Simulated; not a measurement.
A first try at a comparison of functionals at one structure of PbO2, space group Fm-3m, using the Python package of the program (0.2.0).

Contents of `pbo2.xyz`:
```text
3
Lattice="0.0 2.57 2.57 2.57 0.0 2.57 2.57 2.57 0.0" Properties=species:S:1:pos:R:3 pbc="T T T"
Pb    0.00000000    0.00000000    0.00000000
O     1.28500000    1.28500000    1.28500000
O     3.85500000    3.85500000    3.85500000
```

Typed at the interpreter:
```pycon
>>> import dft as az
>>> import pandas as pd
>>> cell = az.Crystal.from_extxyz("pbo2.xyz")
>>> base = (
...     cell.calculation()
...     .kpoints(6)
...     .occupations(az.OccupationsMethod.FIXED)
...     .stress()
... )
>>> rows = []
>>> for value in ["revpbe", "pbe", "r2scan", "rpbe", "lda"]:
...     report = base.functional(value).run(threads=1).report
...     rows.append((value, report["free_energy_ev"] / len(report["lattice"]["sites"]), report["n_iterations"], sum(report["stress_gpa"][i][i] for i in range(3)) / 3, report["n_kpoints"]))
...
DeckWarning: basis.ecutwfc = 420 eV, auto-derived from the records' recommended cutoffs: set by Pb (normal level)
RunWarning: iter 1: σ=0 fill of 13 bands saw a band overlap (occupied 12.3701 eV > unoccupied 10.9948 eV) — on an unconverged iterate often a transient of an unconverged empty band; one that stands at the close is told there (band_overlap_at_count); if the [...]
RunWarning: the bands overlap at the fill by count (13 filled at each k-point of a channel): the highest filled level, 12.458117 eV at k-index 15, stands 1.4498 eV over the lowest empty one, 11.008296 eV at k-index 0, so that a fill of the lowest levels lies [...]
DeckWarning: basis.ecutwfc = 500 eV, auto-derived from the records' recommended cutoffs: set by Pb (their level for a meta-GGA)
>>> table = pd.DataFrame(rows, columns=["functional", "F/atom (eV)", "iterations", "P (GPa)", "k-points"])
>>> table.round(5)
  functional  F/atom (eV)  iterations   P (GPa)  k-points
0     revpbe  -4350.38835           6  32.35804        16
1        pbe  -4345.98284           6  29.00644        16
2     r2scan  -4351.70907           7  21.03572        16
3       rpbe  -4352.15595           6  33.62912        16
4        lda  -4236.68075           6  15.57269        16
```

No error stopped it. What is wrong with the input all the same?

The fault: fixed occupations, though the bands overlap at this level of theory. The correction:

```diff
--- before
+++ after
@@
     .kpoints(6)
-    .occupations(az.OccupationsMethod.FIXED)
+    .occupations("fermi_dirac", width=0.1)
     .stress()
```

Typed at the interpreter:
```pycon
[earlier lines as before]
>>> base = (
...     cell.calculation()
...     .kpoints(6)
...     .occupations("fermi_dirac", width=0.1)
...     .stress()
... )
>>> rows = []
>>> for value in ["revpbe", "pbe", "r2scan", "rpbe", "lda"]:
...     report = base.functional(value).run(threads=1).report
...     rows.append((value, report["free_energy_ev"] / len(report["lattice"]["sites"]), report["n_iterations"], sum(report["stress_gpa"][i][i] for i in range(3)) / 3, report["n_kpoints"]))
...
DeckWarning: basis.ecutwfc = 420 eV, auto-derived from the records' recommended cutoffs: set by Pb (normal level)
DeckWarning: basis.ecutwfc = 500 eV, auto-derived from the records' recommended cutoffs: set by Pb (their level for a meta-GGA)
>>> table = pd.DataFrame(rows, columns=["functional", "F/atom (eV)", "iterations", "P (GPa)", "k-points"])
>>> table.round(5)
  functional  F/atom (eV)  iterations   P (GPa)  k-points
0     revpbe  -4350.39396           6  32.76498        16
1        pbe  -4345.98853           6  29.41327        16
2     r2scan  -4351.71367           6  21.46478        16
3       rpbe  -4352.16153           6  34.03672        16
4        lda  -4236.68664           6  15.98004        16
```

Reading the output:
- For a metal this k-point mesh is coarse: on a finer one energies can move by several to tens of meV an atom and pressures by half a GPa or more, differences at one mesh by less.
- Pressure is positive in compression.
- Spin-orbit coupling, which matters for elements this heavy, is left out.
- The structure is a deposited one; some such entries were measured under pressure or heat, so a shift against it needn't be the functional's error alone.
- Warnings are shown shortened and without file and line.
- Total energies of different functionals can't be compared; pressures, moments and gaps at this one structure can.
- Finished in 3.4 s on 1 thread of Intel(R) Xeon(R) 6975P-C (Granite Rapids), with other jobs on the host, peak memory 0.51 GiB.

(Lines on the test bed's own set-up are left out of the output.)
